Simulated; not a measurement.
# Hf2N2O: rattled cells

The task, for Hf2N2O: see what random moves of the atoms cost.

Computed with an electronic-structure code (DFT PBEsol, scalar-relativistic, plane waves, PAW, unless a step's input says otherwise).

1 further run of the same task is left out (set aside as unsound or not needed). Runs told in other sessions of the task aren't counted.

### 1 The system as given

The structure is monoclinic, space group P2_1/m (No. 11). The conventional cell has a = 4.258 Å, b = 3.402 Å, c = 8.577 Å, α = 90.00°, β = 100.67°, γ = 90.00°. Hf (site symmetry m) has 6 N at 2.09 to 2.42 Å in its first shell of neighbours. Hf (site symmetry m) has 3 O at 2.00 to 2.18 Å and 2 N at 2.16 to 2.30 Å in its first shell of neighbours. Around N (site symmetry m) lie 4 Hf at 2.09 to 2.30 Å. Around N (site symmetry m) lie 4 Hf at 2.12 to 2.42 Å. O (site symmetry m) has 3 Hf at 2.00 to 2.18 Å in its first shell of neighbours.

Structure file:

```cif
data_structure
_symmetry_space_group_name_H-M 'P 1'
_symmetry_Int_Tables_number 1
_cell_length_a 4.2585
_cell_length_b 3.4023
_cell_length_c 8.5774
_cell_angle_alpha 90.000
_cell_angle_beta 100.669
_cell_angle_gamma 90.000
_cell_volume 122.13
loop_
_atom_site_label
_atom_site_type_symbol
_atom_site_fract_x
_atom_site_fract_y
_atom_site_fract_z
_atom_site_occupancy
Hf1 Hf 0.20986 0.75000 0.89403 1
Hf2 Hf 0.37901 0.75000 0.32802 1
Hf3 Hf 0.62099 0.25000 0.67198 1
Hf4 Hf 0.79014 0.25000 0.10597 1
N1 N 0.16659 0.25000 0.75035 1
N2 N 0.28565 0.25000 0.09760 1
N3 N 0.71435 0.75000 0.90240 1
N4 N 0.83341 0.75000 0.24965 1
O1 O 0.68831 0.75000 0.56100 1
O2 O 0.31169 0.25000 0.43900 1
```

It goes back to an entry of the Materials Project, which need not be the stable form.

It is the result of an earlier relaxation at this level (volume 12.21 Å³/atom; gap on the mesh: 1.07 eV).

### 2 Zero of energy

The reference gives a free energy of -65044.6006 eV, pressure 0.02 GPa, largest force 0.004 eV/Å and gap on the mesh 1.07 eV. It was computed beforehand with the settings of the runs below.

### 3 Next: rattled cells

All atoms are moved at random with no net shift, in some cells together with a random strain.

### 4 rms move = 0.079 Å

The input, input.yaml:

```yaml
crystal:
  lattice:
    - [4.2846825007, 0.0447966384, -0.0303254292]
    - [0.0357612414, 3.3351986796, -0.0076326155]
    - [-1.593633164, -0.0352781842, 8.4285192938]
  atoms:
    - { symbol: Hf, position: [0.2112231914, 0.7375612637, 0.886852869] }
    - { symbol: Hf, position: [0.3833583238, 0.7497608604, 0.3256547255] }
    - { symbol: Hf, position: [0.6013520212, 0.2617028195, 0.6649508976] }
    - { symbol: Hf, position: [0.7950815607, 0.2515009984, 0.1099378233] }
    - { symbol: "N", position: [0.1566054086, 0.2459808928, 0.7417354712] }
    - { symbol: "N", position: [0.3029430751, 0.2578509412, 0.1021385089] }
    - { symbol: "N", position: [0.71171856, 0.7564244748, 0.9035621683] }
    - { symbol: "N", position: [0.8598953688, 0.7476558845, 0.2598610762] }
    - { symbol: O, position: [0.6784903258, 0.7303013539, 0.5616982846] }
    - { symbol: O, position: [0.2993321646, 0.2612605109, 0.4436081753] }
basis:
  ecutwfc: 420
kpoints:
  mp_grid: { grid: [8, 8, 4] }
hamiltonian:
  xc: pbesol
scf:
  occupations: { method: gaussian, width: 0.05 }
output:
  forces: true
  stress: true
  eigenvalues: true
```

Started as:

```bash
dft run input.yaml --threads 2 --pin off --max-ram 5120MiB --backend cpu --events-out ev --progress --plain --runs-dir out
```

What it wrote, cut to the lines that bear on the results:

```text
Warning: RAYON_NUM_THREADS=2 ignored (pool sized by the plan → 2); use --threads N
[...]
Pseudopotentials: kind: paw
Pseudopotential: Hf, paw, valence charge 26, recommended cutoff 420 eV (normal), Hf.paw
Pseudopotential: N, paw, valence charge 5, recommended cutoff 420 eV (normal), N.paw
Pseudopotential: O, paw, valence charge 6, recommended cutoff 420 eV (normal), O.paw
Functional definition: PBEsol
[...]
Crystal: 10 atoms, lattice volume = 120.271 Å³
Basis set: ecut = 420 eV, 2351 PW (Γ), exchange–correlation on 60×48×120 points (8 copies of the dense FFT grid, shifted against one another)
Bands: 82, of which v1, the nominal top of the filled ones, is band 68 counted from 1 (67 counted from 0)
Symmetry: 1 space group operations
Space group: P1 (ITA 1), of the structure as read, at distance tolerance 4.9e-5 Å
k-points: 132 of 256 (time reversal used)
[...]
SCF iter   1: F=—  HF=-65044.250036 eV  |F-HF|=—  |Δ(HF+E_count)|=         —  Δρ=1.52e-2  dr2=3.78e-1  ethr=1.77e-3  ⟨swp⟩=5.4  Hψ=34470  notcnv=0  defer=260
[...]
SCF iter  10: F=-65044.164100 eV  HF=-65044.164100 eV  |F-HF|=1.51e-8  |Δ(HF+E_count)|=   2.08e-8  Δρ=4.74e-6  dr2=3.18e-8  ethr=7.35e-11  ⟨swp⟩=11.0  Hψ=50448  notcnv=0
[...]
SCF converged after 10 iterations
Free energy (F): -65044.164100 eV
[...]
E sigma→0 (E₀):  -65044.164100 eV
Fermi energy:    17.236581 eV
[...]
--- Forces (eV/Å), atoms counted from 1 ---
  atom   1  Hf    -0.52088367     0.48509504     0.72727385
  atom   2  Hf     0.00304423     0.24154711     0.27585621
  atom   3  Hf     0.14736277    -2.26493506     1.59570439
  atom   4  Hf     0.50293017    -0.23841790    -0.51262361
  atom   5  N     -0.06977549    -0.11668038     0.37476411
  atom   6  N     -0.59481810     0.05504983     0.05865282
  atom   7  N      0.25221870    -0.31226328     0.04232717
  atom   8  N     -0.76475294     0.38630585    -0.67266780
[...]
--- Stress (GPa, compression-positive) ---
        0.885940      -0.808477      -0.356144
       -0.808477       9.096232      -1.404809
       -0.356144      -1.404809       1.775098
  P = ⅓ Tr σ = 3.9191 GPa (39.191 kbar)
--- Band table (eV; the first three rows and the last of 132) ---
[...]
```

Wall time 33 s (2 threads of Intel Xeon 6975P-C (Granite Rapids), shared host); peak memory 1.1 GiB.

### 5 Point rms move = 0.115 Å

The input, input.yaml:

```yaml
crystal:
  lattice:
    - [4.1857039544, 0.0645343397, 0.0166806238]
    - [0.0516569108, 3.4400967792, 0.025614876]
    - [-1.4637837762, 0.0398815727, 8.5796420222]
  atoms:
    - { symbol: Hf, position: [0.2307658564, 0.7304585516, 0.9036107559] }
    - { symbol: Hf, position: [0.3872403843, 0.7765093544, 0.3248523041] }
    - { symbol: Hf, position: [0.6178934201, 0.2429308255, 0.6571505845] }
    - { symbol: Hf, position: [0.7913888995, 0.2709958495, 0.1076913061] }
    - { symbol: "N", position: [0.1727108487, 0.2819759488, 0.7438788461] }
    - { symbol: "N", position: [0.26470523, 0.2455513605, 0.1008775525] }
    - { symbol: "N", position: [0.7057474987, 0.7637747193, 0.8963165442] }
    - { symbol: "N", position: [0.8232961328, 0.7236090597, 0.2599330372] }
    - { symbol: O, position: [0.6778369951, 0.7053206216, 0.565695462] }
    - { symbol: O, position: [0.3284147344, 0.2588737091, 0.4399936074] }
basis:
  ecutwfc: 420
kpoints:
  mp_grid: { grid: [8, 8, 4] }
hamiltonian:
  xc: pbesol
scf:
  occupations: { method: gaussian, width: 0.05 }
output:
  forces: true
  stress: true
  eigenvalues: true
```

Started as:

```bash
dft run input.yaml --threads 2 --pin off --max-ram 5120MiB --backend cpu --events-out ev --progress --plain --runs-dir out
```

What it wrote, cut to the lines that bear on the results:

```text
Warning: RAYON_NUM_THREADS=2 ignored (pool sized by the plan → 2); use --threads N
[...]
[... 5 set-up lines as earlier in the session ...]
[...]
Crystal: 10 atoms, lattice volume = 123.589 Å³
Basis set: ecut = 420 eV, 2413 PW (Γ), exchange–correlation on 60×48×120 points (8 copies of the dense FFT grid, shifted against one another)
Bands: 82, of which v1, the nominal top of the filled ones, is band 68 counted from 1 (67 counted from 0)
[... 1 set-up line as earlier in the session ...]
Space group: P1 (ITA 1), of the structure as read, at distance tolerance 5.0e-5 Å
k-points: 132 of 256 (time reversal used)
[...]
SCF converged after 11 iterations
Free energy (F): -65043.139103 eV
[...]
E sigma→0 (E₀):  -65043.139103 eV
Fermi energy:    16.609202 eV
[...]
--- Forces (eV/Å), atoms counted from 1 ---
  atom   1  Hf    -1.39872754     0.68174892    -2.54335966
  atom   2  Hf    -1.81801663    -1.11678872     1.58051877
  atom   3  Hf    -0.33667703    -3.19526438     3.26819516
  atom   4  Hf    -0.85528116    -1.01641091    -0.16224299
  atom   5  N     -0.48027478    -1.05537576     1.26998660
  atom   6  N      1.85494749     0.21895788    -0.14415205
  atom   7  N      1.17210631    -0.39042885     1.85115318
  atom   8  N      1.22210479     1.42490425    -1.34817668
[...]
--- Stress (GPa, compression-positive) ---
       12.617238      -1.933909      -1.697199
       -1.933908       2.289962       1.135723
       -1.697199       1.135723      -1.105386
  P = ⅓ Tr σ = 4.6006 GPa (46.006 kbar)
--- Band table (eV; the first three rows and the last of 132) ---
[...]
```

It took 40 s on 2 threads of Intel Xeon 6975P-C (Granite Rapids), shared host; peak memory 1.1 GiB.

### 6 At rms move = 0.244 Å

The input, input.yaml:

```yaml
crystal:
  lattice:
    - [4.2584320494, 0.0, -0.0161710144]
    - [0.0, 3.4022696592, 0.0]
    - [-1.5559792693, 0.0, 8.4351353937]
  atoms:
    - { symbol: Hf, position: [0.2743285646, 0.7978258356, 0.930160523] }
    - { symbol: Hf, position: [0.3935498428, 0.7345423758, 0.3236300992] }
    - { symbol: Hf, position: [0.6353651257, 0.2777525411, 0.6679898458] }
    - { symbol: Hf, position: [0.7363200407, 0.2529548077, 0.098834627] }
    - { symbol: "N", position: [0.1940895456, 0.2029887692, 0.7498053046] }
    - { symbol: "N", position: [0.2918974964, 0.26079018, 0.091886865] }
    - { symbol: "N", position: [0.6513201792, 0.7807719209, 0.8904231393] }
    - { symbol: "N", position: [0.7915635315, 0.7983904925, 0.2351376168] }
    - { symbol: O, position: [0.7091269554, 0.709853166, 0.5440832203] }
    - { symbol: O, position: [0.3224387181, 0.1841299113, 0.4680487589] }
basis:
  ecutwfc: 420
kpoints:
  mp_grid: { grid: [8, 8, 4] }
hamiltonian:
  xc: pbesol
scf:
  occupations: { method: gaussian, width: 0.05 }
output:
  forces: true
  stress: true
  eigenvalues: true
```

Started as:

```bash
dft run input.yaml --threads 2 --pin off --max-ram 5120MiB --backend cpu --events-out ev --progress --plain --runs-dir out
```

What it wrote, cut to the lines that bear on the results:

```text
Warning: RAYON_NUM_THREADS=2 ignored (pool sized by the plan → 2); use --threads N
[...]
[... 5 set-up lines as earlier in the session ...]
[...]
Crystal: 10 atoms, lattice volume = 122.125 Å³
Basis set: ecut = 420 eV, 2383 PW (Γ), exchange–correlation on 60×48×120 points (8 copies of the dense FFT grid, shifted against one another)
Bands: 82, of which v1, the nominal top of the filled ones, is band 68 counted from 1 (67 counted from 0)
[... 2 set-up lines as earlier in the session ...]
k-points: 132 of 256 (time reversal used)
[...]
SCF converged after 10 iterations
Free energy (F): -65038.675890 eV
[...]
E sigma→0 (E₀):  -65038.675890 eV
Entropy (-TS):   -0.000000 eV (-0.000 meV/atom)
Fermi energy:    16.857190 eV
[...]
--- Forces (eV/Å), atoms counted from 1 ---
  atom   1  Hf   -12.56065345    -1.52222959    -4.85034686
  atom   2  Hf    -2.33045765    -0.31906535     3.76664946
  atom   3  Hf     0.37903404    -3.03012679     2.24455424
  atom   4  Hf     7.34506923     2.47723243     0.05400772
  atom   5  N     -1.77943171     1.69849690     0.81439422
  atom   6  N     -4.22350054     0.74619003     2.18403832
  atom   7  N     11.39321646    -0.86773158    -0.16858561
  atom   8  N      1.85965096    -2.72121087     0.96699471
[...]
--- Stress (GPa, compression-positive) ---
       36.923275      -0.060853       3.264717
       -0.060853      10.321831      -5.965134
        3.264715      -5.965134       7.773330
  P = ⅓ Tr σ = 18.3395 GPa (183.395 kbar)
--- Band table (eV; the first three rows and the last of 132) ---
[...]
```

Run time: 35 s. Hardware: 2 threads of Intel Xeon 6975P-C (Granite Rapids), shared host; peak memory 1.1 GiB.

(Part 1 of 2 ends here.)
